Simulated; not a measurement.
# Ti5Si: scans of the energy surface

Aim: for Ti5Si, get the zone-centre phonons and freeze in mode 4 at growing amplitude.

Program: an electronic-structure code. Level of theory: DFT PBE, scalar-relativistic, plane waves, PAW. These are calculated values, not measurements.

1 further run of the same task is left out (set aside as unsound or not needed). Runs told in other sessions of the task aren't counted.

### Step 1. The starting structure

The structure is trigonal, space group R32 (No. 155). The conventional cell has a = 5.048 Å, b = 5.048 Å, c = 13.315 Å, α = 90.00°, β = 90.00°, γ = 120.00°. Ti (site symmetry 3) is surrounded by 9 Ti at 2.84 to 2.94 Å and 3 Si at 2.92 Å. Ti (site symmetry 2) is surrounded by 8 Ti at 2.68 to 2.88 Å and 2 Si at 2.71 Å. Around Si (site symmetry 32) lie 12 Ti at 2.71 to 2.92 Å.

Coordinates:

```cif
data_structure
_symmetry_space_group_name_H-M 'R32:H'
_symmetry_Int_Tables_number 155
_cell_length_a 5.0485
_cell_length_b 5.0485
_cell_length_c 13.3151
_cell_angle_alpha 90.000
_cell_angle_beta 90.000
_cell_angle_gamma 120.000
_cell_volume 293.90
loop_
_atom_site_label
_atom_site_type_symbol
_atom_site_symmetry_multiplicity
_atom_site_Wyckoff_symbol
_atom_site_fract_x
_atom_site_fract_y
_atom_site_fract_z
_atom_site_occupancy
Ti1 Ti 6 c 0.33333 0.66667 0.81803 1
Ti2 Ti 9 d 0.60456 0.00000 0.00000 1
Si1 Si 3 b 0.66667 0.33333 0.83333 1
```

It goes back to an entry of the Materials Project, which need not be the stable form.

It is the result of an earlier relaxation at this level (volume 16.33 Å³/atom; gap on the mesh: none (metal)).

### Step 2. Zero of the scan

File input.yaml:

```yaml
crystal:
  lattice:
    - [2.5242456748, 1.4573739198, 4.4383588902]
    - [-2.5242456748, 1.4573739198, 4.4383588902]
    - [0.0, -2.9147478397, 4.4383588902]
  atoms:
    - { symbol: Ti, position: [0.1513621527, 0.1513621527, 0.1513621527] }
    - { symbol: Ti, position: [0.6045557547, 0.3954442453, 0.0] }
    - { symbol: Ti, position: [0.0, 0.6045557547, 0.3954442453] }
    - { symbol: Ti, position: [0.8486378473, 0.8486378473, 0.8486378473] }
    - { symbol: Ti, position: [0.3954442453, 1.0, 0.6045557547] }
    - { symbol: Si, position: [0.5, 0.5, 0.5] }
basis:
  ecutwfc: 420
kpoints:
  mp_grid: { grid: [12, 12, 12] }
hamiltonian:
  xc: pbe
scf:
  occupations: { method: gaussian, width: 0.15 }
output:
  forces: true
  stress: true
  eigenvalues: true
  write_density: true
  write_potential: true
  elf: true
  volumetric_format: npy
```

Started as:

```sh
$ dft run input.yaml --threads 2 --pin off --max-ram 5120MiB --backend cpu --events-out ev --progress --plain --runs-dir out
```

Standard output:

```text
Warning: RAYON_NUM_THREADS=2 ignored (pool sized by the plan → 2); use --threads N
Engine: dft, x86_64-unknown-linux-gnu
Pseudopotentials: kind: paw
Pseudopotential: Ti, paw, valence charge 12, recommended cutoff 420 eV (normal), Ti.paw
Pseudopotential: Si, paw, valence charge 4, recommended cutoff 420 eV (normal), Si.paw
Functional definition: PBE
  parameter kappa = 0.804
  parameter beta = 0.06672455060314922
  exchange = pbe_x(kappa = kappa, mu = beta*pi^2/3)
  correlation = pbe_c(beta = beta)
Crystal: 6 atoms, lattice volume = 97.966 Å³
Basis set: ecut = 420 eV, 1911 PW (Γ), exchange–correlation on 72×72×72 points (8 copies of the dense FFT grid, shifted against one another)
Bands: 39, of which v1, the nominal top of the filled ones, is band 32 counted from 1 (31 counted from 0)
Symmetry: 6 space group operations
Space group: R32 (ITA 155), of the structure as read, at distance tolerance 4.6e-5 Å
k-points: 189 of 1728 (time reversal used)
Non-local potential: Ti, projectors of the file, l = 0: 3, l = 1: 2, l = 2: 3, l = 3: 1
Non-local potential: Si, projectors of the file, l = 0: 2, l = 1: 2, l = 2: 2
PAW form: soft (Blöchl's): semilocal exchange-correlation on the pseudo side does not see the compensation charge
PAW one-centre angular grid: Ti, 590 points (default); XC on 64 Gauss nodes
PAW one-centre angular grid: Si, 110 points (default); XC on 64 Gauss nodes
Initial density: superposition of atomic densities (neutral atoms: chi_scale 0, normalization atom), corrected by the library's trained network
Initial wavefunctions: pseudopotential atomic-orbital guess
Functional: x = pbe(κ = 0.804, μ = 0.2195149727645171), c = pbe(β = 0.06672455060314922)
SCF iter   1: F=—  HF=-13135.961786 eV  |F-HF|=—  |Δ(HF+E_count)|=         —  Δρ=7.41e-3  dr2=7.82e-2  ethr=1.77e-3  ⟨swp⟩=6.8  Hψ=30473  notcnv=0
preconditioner: auto → Kerker (q_TF=auto, 2.541 Å⁻¹)  [metal: Δε(μ)=0.005 eV  Ē_g=3.329 eV  σ=0.150 eV  W_gap=0.02  n_scr=26 (ndim 8)  ℏωp=18.4 eV  f_vac=0.000  D(μ)=5.08/eV (n_scr^D=58)]
SCF iter   2: F=—  HF=-13135.948493 eV  |F-HF|=—  |Δ(HF+E_count)|=   1.33e-2  Δρ=4.06e-3  dr2=2.63e-2  ethr=1.22e-4  ⟨swp⟩=1.1  Hψ=8897  notcnv=0
SCF iter   3: F=—  HF=-13135.942135 eV  |F-HF|=—  |Δ(HF+E_count)|=   6.36e-3  Δρ=6.24e-4  dr2=5.31e-4  ethr=4.11e-5  ⟨swp⟩=2.0  Hψ=9318  notcnv=0
SCF iter   4: F=—  HF=-13135.942005 eV  |F-HF|=—  |Δ(HF+E_count)|=   1.30e-4  Δρ=1.26e-4  dr2=1.96e-5  ethr=8.30e-7  ⟨swp⟩=2.0  Hψ=9333  notcnv=0
SCF iter   5: F=—  HF=-13135.941998 eV  |F-HF|=—  |Δ(HF+E_count)|=   6.54e-6  Δρ=3.48e-5  dr2=1.26e-6  ethr=3.06e-8  ⟨swp⟩=2.4  Hψ=12124  notcnv=0
SCF iter   6: F=—  HF=-13135.941998 eV  |F-HF|=—  |Δ(HF+E_count)|=   7.72e-8  Δρ=9.97e-6  dr2=1.05e-7  ethr=1.56e-10  ⟨swp⟩=12.5  Hψ=47259  notcnv=0
SCF iter   7: F=-13135.941998 eV  HF=-13135.941998 eV  |F-HF|=3.15e-9  |Δ(HF+E_count)|=   1.61e-8  Δρ=2.60e-6  dr2=6.14e-9  ethr=1.56e-10  ⟨swp⟩=7.0  Hψ=37457  notcnv=0
SCF 1 converged in 7 iterations: F = -13135.941998 eV  dr2 = 6.14e-9
SCF converged after 7 iterations
Free energy (F): -13135.941998 eV
Harris-Foulkes:  -13135.941998 eV  (|F-HF|=3.15e-9)
Internal energy: -13135.880497 eV  (E = F + TS)
E sigma→0 (E₀):  -13135.911248 eV
Entropy (-TS):   -0.061501 eV (-10.250 meV/atom)
Fermi energy:    13.313731 eV
--- Per-component energies (eV) ---
  E_band       = -753.946618
  E_kinetic    = 1407.648842
  E_local      = -4326.539912  (includes V_loc(G=0)·N_el)
  E_nonlocal   = 65.940249
  E_hartree    = 1808.630346
  E_xc         = -544.998725
  E_vxc        = -659.879779  (∫ρ·V_xc dr)
  E_paw        = -5751.639143  (= ΣΔE_a)
  E_vpaw       = -858.372927  (= ΣTr[D̂ρ^β])
  E_aug_tail   = 0.000607  (compensation charges beyond the density's cutoff)
  E_ewald      = -5794.922760
  E_smearing   = -0.061501  (= −TS)
  E_closure    = -0.000000  (closes the sum)
  Σ components = -13135.941998   (vs F -13135.941998, Δ=0.00e0)
--- Forces (eV/Å), atoms counted from 1 ---
  atom   1  Ti    -0.00000000     0.00000000    -0.01650946
  atom   2  Ti    -0.00045058     0.00000000     0.00000000
  atom   3  Ti     0.00022529    -0.00039022    -0.00000000
  atom   4  Ti     0.00000000    -0.00000000     0.01650946
  atom   5  Ti     0.00022529     0.00039022     0.00000000
  atom   6  Si     0.00000000     0.00000000     0.00000000
  max |Σ_I F_I| component: 1.71e-16 eV/Å
--- Stress (GPa, compression-positive) ---
        0.009846      -0.000000       0.000000
       -0.000000       0.009846       0.000000
        0.000000       0.000000       0.009134
  P = ⅓ Tr σ = 0.0096 GPa (0.096 kbar)
--- Band table (eV; the first three rows and the last of 189) ---
  k-point 0: bands = ["-43.4181", "-43.3449", "-43.2041", "-43.0697", "-43.0697", "-19.9204", "-19.8241", "-19.7825", "-19.7825", "-19.7242", "-19.7048", "-19.7048", "-19.5182", "-19.5182", "-19.3187", "-19.3187", "-19.2766", "-19.2611", "-19.0101", "-19.0101", "4.3604", "9.6779", "10.6318", "10.6318", "11.5326", "11.5634", "12.2311", "12.2311", "12.4175", "12.4175", "12.5791", "13.2061", "13.2702", "13.2702", "14.3729", "14.3729", "14.7268", "14.7881", "15.0633"]
  k-point 1: bands = ["-43.4165", "-43.3457", "-43.2025", "-43.0720", "-43.0697", "-19.9181", "-19.8254", "-19.7901", "-19.7780", "-19.7478", "-19.6883", "-19.6740", "-19.5204", "-19.5128", "-19.3336", "-19.3178", "-19.2768", "-19.2599", "-19.0200", "-19.0129", "4.4071", "9.6124", "10.5746", "10.6578", "11.4174", "11.7339", "12.1105", "12.1834", "12.3238", "12.4655", "12.6437", "13.2171", "13.2821", "13.3575", "14.3097", "14.3896", "14.7546", "14.8410", "14.9650"]
  k-point 2: bands = ["-43.4122", "-43.3482", "-43.1980", "-43.0785", "-43.0698", "-19.9126", "-19.8254", "-19.7998", "-19.7762", "-19.7639", "-19.6498", "-19.6321", "-19.5260", "-19.4997", "-19.3608", "-19.3237", "-19.2786", "-19.2622", "-19.0479", "-19.0204", "4.5404", "9.4105", "10.5912", "10.6656", "11.2143", "11.7876", "12.0665", "12.0943", "12.2018", "12.4975", "12.7468", "13.1719", "13.4243", "13.4926", "14.2421", "14.4066", "14.6834", "14.8107", "15.0187"]
  k-point 188: bands = ["-43.3979", "-43.3455", "-43.2243", "-43.0698", "-43.0698", "-19.8896", "-19.8293", "-19.8293", "-19.7069", "-19.6212", "-19.6212", "-19.6148", "-19.5337", "-19.5337", "-19.4724", "-19.3388", "-19.3315", "-19.3315", "-19.0170", "-19.0170", "5.2965", "8.3237", "10.0618", "10.0618", "11.3167", "11.5475", "11.8822", "11.8822", "12.4978", "12.7316", "12.7316", "13.1560", "13.5723", "13.5723", "14.1832", "14.6021", "14.6021", "14.9175", "14.9175"]
```

It took 22 s on 2 threads of Intel Xeon 6975P-C (Granite Rapids), shared host; peak memory 0.79 GiB.

The maps below are laid out on this run's own conventional cell (a, b, c = 5.048, 5.048, 13.315 Å).

Density in a lattice plane of the grid's cell (edges 5.05 and 13.32 Å, at 0.000 of the third edge), which holds Ti and Si.

Ten even steps from ' ' (0.07 e/Å³) to '@' (10.15 e/Å³):
```
            ::      
::                  
@@++              ++
::..              ..
                    
            ..==..  
            --##--  
                    
                    
                    
                    
                    
            --##--  
            ..==..  
                    
::..              ..
@@++              ++
::                  
            ::      
          ==@@++    
```
Columns run along the first of these edges and rows up along the second, over one cell in 10 and 20 even steps from the bottom left corner. Atoms in the plane (fractional): Ti at (1.00, 0.15), Ti at (0.60, 0.00), Ti at (1.00, 0.85), Si at (1.00, 0.50).

ELF in the same plane.

Values, 12 rows by 6 columns:
```
0.28 0.18 0.56 0.14 0.18 0.14
0.16 0.31 0.30 0.39 0.59 0.30
0.43 0.50 0.57 0.32 0.15 0.27
0.64 0.15 0.30 0.13 0.37 0.48
0.80 0.58 0.57 0.53 0.18 0.35
0.50 0.60 0.31 0.28 0.60 0.70
0.80 0.58 0.57 0.53 0.18 0.35
0.64 0.15 0.30 0.13 0.37 0.48
0.43 0.50 0.57 0.32 0.15 0.27
0.16 0.31 0.30 0.39 0.59 0.30
0.28 0.18 0.56 0.14 0.18 0.14
0.66 0.61 0.29 0.65 0.31 0.14
```
Columns run along the first of these edges and rows up along the second, over one cell in 6 and 12 even steps from the bottom left corner. Atoms in the plane (fractional): Ti at (1.00, 0.15), Ti at (0.60, 0.00), Ti at (1.00, 0.85), Si at (1.00, 0.50).

Both are smooth fields of the valence electrons: close to the nuclei they are not physical.

Outside the cores ELF peaks at 0.81 beside Si, off the lines to its neighbours, 1.0 Å from Si; 0.72 between the atoms, 1.7 Å from Ti.

Reference values: F = -13135.9420 eV; pressure 0.01 GPa; largest force 0.017 eV/Å; gap on the mesh none (metal).

### Step 3. Changing settings: mp_grid.grid [15, 15, 15], chi_scale 0.3, mixing.algorithm anderson, mixing.beta 0.3

input.yaml, as its differences from that of step 2:

```diff
@@ -15,3 +15,3 @@
 kpoints:
-  mp_grid: { grid: [12, 12, 12] }
+  mp_grid: { grid: [15, 15, 15] }
 hamiltonian:
@@ -20,9 +20,7 @@
   occupations: { method: gaussian, width: 0.15 }
+  initial_density: { chi_scale: 0.3 }
+  mixing: { algorithm: anderson, beta: 0.3 }
 output:
   forces: true
+  eigenvalues: true
   stress: true
-  eigenvalues: true
-  write_density: true
-  write_potential: true
-  elf: true
-  volumetric_format: npy
```

Started as:

```sh
$ dft run input.yaml --threads 2 --pin off --max-ram 5120MiB --backend cpu --events-out ev --progress --plain --runs-dir out
```

Standard output (excerpt; [...] marks lines left out):

```text
Warning: RAYON_NUM_THREADS=2 ignored (pool sized by the plan → 2); use --threads N
[...]
[... 4 set-up lines as earlier in the session ...]
[...]
Crystal: 6 atoms, lattice volume = 97.966 Å³
Basis set: ecut = 420 eV, 1911 PW (Γ), exchange–correlation on 72×72×72 points (8 copies of the dense FFT grid, shifted against one another)
Bands: 39, of which v1, the nominal top of the filled ones, is band 32 counted from 1 (31 counted from 0)
[... 2 set-up lines as earlier in the session ...]
k-points: 344 of 3375 (time reversal used)
[...]
SCF converged after 12 iterations
Stability not checked: this state was not tested for a lower state beside it, because the mixer in use, unlike msr1, does not test its closes by its own steps (another_mixer; see scf.mixing.algorithm and scf.lower_state_search)
Free energy (F): -13135.941997 eV
[...]
E sigma→0 (E₀):  -13135.911253 eV
Entropy (-TS):   -0.061489 eV (-10.248 meV/atom)
Fermi energy:    13.313740 eV
[...]
--- Forces (eV/Å), atoms counted from 1 ---
  atom   1  Ti    -0.00000000     0.00000000    -0.01647164
  atom   2  Ti    -0.00052293     0.00000000     0.00000000
  atom   3  Ti     0.00026147    -0.00045287    -0.00000000
  atom   4  Ti    -0.00000000    -0.00000000     0.01647164
  atom   5  Ti     0.00026147     0.00045287     0.00000000
  atom   6  Si     0.00000000     0.00000000     0.00000000
[...]
--- Stress (GPa, compression-positive) ---
        0.010042      -0.000000       0.000000
       -0.000000       0.010042       0.000000
        0.000000       0.000000       0.008770
  P = ⅓ Tr σ = 0.0096 GPa (0.096 kbar)
--- Band table (eV; the first three rows and the last of 344) ---
[...]
```

Run time: 46 s. Hardware: 2 threads of Intel Xeon 6975P-C (Granite Rapids), shared host; peak memory 1.1 GiB.

```csv
run,ending,energy change,pressure (GPa),gap (eV),force (eV/Å),cycles,time
step 2,converged,0,0.0,0.00,0.02,7,22 s
variant,converged,0.0 meV/atom,0.0,0.00,0.02,12,46 s
```

Changing the k-point mesh, start and mixing hardly moves the energy: 0.0 meV/atom.

### Step 4. Normal modes

input.yaml, as its differences from that of step 2:

```diff
@@ -21,8 +21,8 @@
 output:
-  forces: true
-  stress: true
   eigenvalues: true
-  write_density: true
-  write_potential: true
-  elf: true
-  volumetric_format: npy
+phonons:
+  method: fd
+  supercell: [1, 1, 1]
+  amplitude: 0.02
+  eigenvectors: true
+  dielectric: false
```

Started as:

```sh
$ dft run input.yaml --threads 2 --pin off --max-ram 5120MiB --backend cpu --events-out ev --progress --plain --runs-dir out
```

Standard output (excerpt; [...] marks lines left out):

```text
Warning: RAYON_NUM_THREADS=2 ignored (pool sized by the plan → 2); use --threads N
[...]
[... 4 set-up lines as earlier in the session ...]
[...]
Crystal: 6 atoms, lattice volume = 97.966 Å³
Basis set: ecut = 420 eV, 1911 PW (Γ), exchange–correlation on 72×72×72 points (8 copies of the dense FFT grid, shifted against one another)
Bands: 39, of which v1, the nominal top of the filled ones, is band 32 counted from 1 (31 counted from 0)
[... 1 set-up line as earlier in the session ...]
k-points: 189 of 1728 (time reversal used)
[...]
SCF iter   1: F=—  HF=-13135.961786 eV  |F-HF|=—  |Δ(HF+E_count)|=         —  Δρ=7.41e-3  dr2=7.82e-2  ethr=1.77e-3  ⟨swp⟩=6.8  Hψ=30473  notcnv=0
[...]
Symmetry: 1 space group operations
[...]
  atom   4  Ti    -0.00000000    -0.00000000     0.01652745
  atom   5  Ti     0.00022390     0.00038781     0.00000000
  atom   6  Si     0.00000000     0.00000000     0.00000000
[...]
--- Band table (eV; the first three rows and the last of 189) ---
[...]
--- Phonons: 6 displaced members + reference (amplitude 0.02 Å, Σ member SCF iterations 42) ---
  symmetry images taken by strict's conditions (phonons.symmetry_images: auto; settled by no image being taken that strict refuses)
  ASR residual: 1.354e-3 → 0.000e0 eV/Å²; symmetrization residual: 7.934e-4 eV/Å²
  largest component of a force at the reference: 1.7e-2 eV/Å
  ASR residual per site (eV/Å²): 1.26e-3 1.35e-3 1.17e-3 1.26e-3 1.17e-3 5.12e-4
  Γ frequencies (cm⁻¹): 0.00 0.00 0.00 134.40 134.40 149.88 189.83 189.83 227.54 227.54 229.52 272.05 273.70 273.70 299.54 299.54 311.60 376.37
  density of states and harmonic sums: on the 15×15×15 q-mesh, interpolated from the force constants of a 1×1×1 supercell (no non-analytic term)
  largest difference from the sums on the solved wave vectors: F 4.90e-1 eV, S 7.49e-4 and C_V 2.58e-4 eV/K
[...]
```

It took 6.9 min on 2 threads of Intel Xeon 6975P-C (Granite Rapids), shared host; peak memory 2.6 GiB.

The modes, lowest first (cm⁻¹, without the LO–TO term): 1: 0, 2: 0, 3: 0, 4: 134, 5: 134, 6: 150, 7: 190, 8: 190, 9: 228, 10: 228, 11: 230, 12: 272, 13: 274, 14: 274, 15: 300, 16: 300, 17: 312, 18: 376. Three modes near zero are the rigid translations.

### Step 5. The scan: a frozen normal mode

Mode 4 of the phonon run on this cell, counted from the lowest, is frozen in: each atom moves by x times its row below, so x is the largest displacement.

```
atom      ux      uy      uz
 Ti1   1.000   0.000   0.000
 Ti2  -0.135  -0.171   0.624
 Ti3  -0.121  -0.178  -0.704
 Ti4  -0.309   0.951   0.000
 Ti5  -0.134  -0.187   0.080
 Si6  -0.512  -0.706   0.000
```

### Step 6. x = -0.120 Å

File input.yaml:

```yaml
crystal:
  lattice:
    - [2.5242456748, 1.4573739198, 4.4383588902]
    - [-2.5242456748, 1.4573739198, 4.4383588902]
    - [0.0, -2.9147478397, 4.4383588902]
  atoms:
    - { symbol: Ti, position: [0.1275926755, 0.1751316299, 0.1513621527] }
    - { symbol: Ti, position: [0.6045078252, 0.3889587049, -0.0103267719] }
    - { symbol: Ti, position: [0.0116582637, 0.6104726808, 0.3969031881] }
    - { symbol: Ti, position: [0.8429422647, 0.8282335785, 0.8747376987] }
    - { symbol: Ti, position: [0.4004708429, 0.9986685082, 0.5986867581] }
    - { symbol: Si, position: [0.5218637709, 0.4975029358, 0.4806332933] }
basis:
  ecutwfc: 420
kpoints:
  mp_grid: { grid: [12, 12, 12] }
hamiltonian:
  xc: pbe
scf:
  occupations: { method: gaussian, width: 0.15 }
output:
  forces: true
  stress: true
  eigenvalues: true
```

Started as:

```sh
$ dft run input.yaml --threads 2 --pin off --max-ram 5120MiB --backend cpu --events-out ev --progress --plain --runs-dir out
```

Standard output (excerpt; [...] marks lines left out):

```text
Warning: RAYON_NUM_THREADS=2 ignored (pool sized by the plan → 2); use --threads N
[...]
[... 4 set-up lines as earlier in the session ...]
[...]
Crystal: 6 atoms, lattice volume = 97.966 Å³
Basis set: ecut = 420 eV, 1911 PW (Γ), exchange–correlation on 72×72×72 points (8 copies of the dense FFT grid, shifted against one another)
Bands: 39, of which v1, the nominal top of the filled ones, is band 32 counted from 1 (31 counted from 0)
[... 1 set-up line as earlier in the session ...]
Space group: P1 (ITA 1), of the structure as read, at distance tolerance 4.6e-5 Å
k-points: 868 of 1728 (time reversal used)
[...]
SCF iter   1: F=—  HF=-13135.856800 eV  |F-HF|=—  |Δ(HF+E_count)|=         —  Δρ=7.64e-3  dr2=7.72e-2  ethr=1.77e-3  ⟨swp⟩=6.7  Hψ=140045  notcnv=0
[...]
SCF iter   7: F=-13135.837868 eV  HF=-13135.837868 eV  |F-HF|=4.98e-9  |Δ(HF+E_count)|=   2.03e-8  Δρ=3.03e-6  dr2=8.35e-9  ethr=1.56e-10  ⟨swp⟩=8.7  Hψ=124488  notcnv=0
[...]
SCF converged after 7 iterations
Free energy (F): -13135.837868 eV
[...]
E sigma→0 (E₀):  -13135.807399 eV
Entropy (-TS):   -0.060938 eV (-10.156 meV/atom)
Fermi energy:    13.318547 eV
[...]
--- Forces (eV/Å), atoms counted from 1 ---
  atom   1  Ti     0.61240580    -0.01220193    -0.01157605
  atom   2  Ti    -0.03194458    -0.05960124     0.29978398
  atom   3  Ti    -0.06146437    -0.03420786    -0.31143693
  atom   4  Ti    -0.28042254     0.50823010     0.01435981
  atom   5  Ti    -0.04705473    -0.06109000     0.00895085
  atom   6  Si    -0.19152474    -0.34113652    -0.00008041
[...]
--- Stress (GPa, compression-positive) ---
        2.272751      -1.467747       0.664263
       -1.467747      -0.037760      -0.568733
        0.664262      -0.568733      -0.662679
  P = ⅓ Tr σ = 0.5241 GPa (5.241 kbar)
--- Band table (eV; the first three rows and the last of 868) ---
[...]
```

It took 77 s on 2 threads of Intel Xeon 6975P-C (Granite Rapids), shared host; peak memory 2.3 GiB.

### Step 7. At x = 0.090 Å

File input.yaml:

```yaml
crystal:
  lattice:
    - [2.5242456748, 1.4573739198, 4.4383588902]
    - [-2.5242456748, 1.4573739198, 4.4383588902]
    - [0.0, -2.9147478397, 4.4383588902]
  atoms:
    - { symbol: Ti, position: [0.1691892606, 0.1335350448, 0.1513621527] }
    - { symbol: Ti, position: [0.6045917018, 0.4003084006, 0.0077450789] }
    - { symbol: Ti, position: [-0.0087436978, 0.6001180601, 0.3943500382] }
    - { symbol: Ti, position: [0.8529095343, 0.8639410489, 0.8290629587] }
    - { symbol: Ti, position: [0.3916742971, 1.0009986189, 0.6089575021] }
    - { symbol: Si, position: [0.4836021719, 0.5018727981, 0.51452503] }
basis:
  ecutwfc: 420
kpoints:
  mp_grid: { grid: [12, 12, 12] }
hamiltonian:
  xc: pbe
scf:
  occupations: { method: gaussian, width: 0.15 }
output:
  forces: true
  stress: true
  eigenvalues: true
```

Started as:

```sh
$ dft run input.yaml --threads 2 --pin off --max-ram 5120MiB --backend cpu --events-out ev --progress --plain --runs-dir out
```

Standard output (excerpt; [...] marks lines left out):

```text
[...]
SCF converged after 7 iterations
Free energy (F): -13135.904200 eV
[...]
E sigma→0 (E₀):  -13135.873537 eV
Entropy (-TS):   -0.061328 eV (-10.221 meV/atom)
Fermi energy:    13.315308 eV
[...]
--- Forces (eV/Å), atoms counted from 1 ---
  atom   1  Ti    -0.21512071    -0.01507636    -0.01925862
  atom   2  Ti     0.05295795     0.05447084    -0.12128352
  atom   3  Ti     0.02815995     0.07152721     0.15450385
  atom   4  Ti     0.00813473    -0.24920968     0.01801515
  atom   5  Ti     0.05300616     0.08090150    -0.03204686
  atom   6  Si     0.07286410     0.05738957     0.00006928
[...]
--- Stress (GPa, compression-positive) ---
       -0.495372       1.426017      -0.825686
        1.426016       1.475141       0.549294
       -0.825686       0.549294      -0.302097
  P = ⅓ Tr σ = 0.2259 GPa (2.259 kbar)
--- Band table (eV; the first three rows and the last of 868) ---
[...]
```

Run time: 79 s. Hardware: 2 threads of Intel Xeon 6975P-C (Granite Rapids), shared host; peak memory 2.3 GiB.

(Part 1 of 2 ends here.)
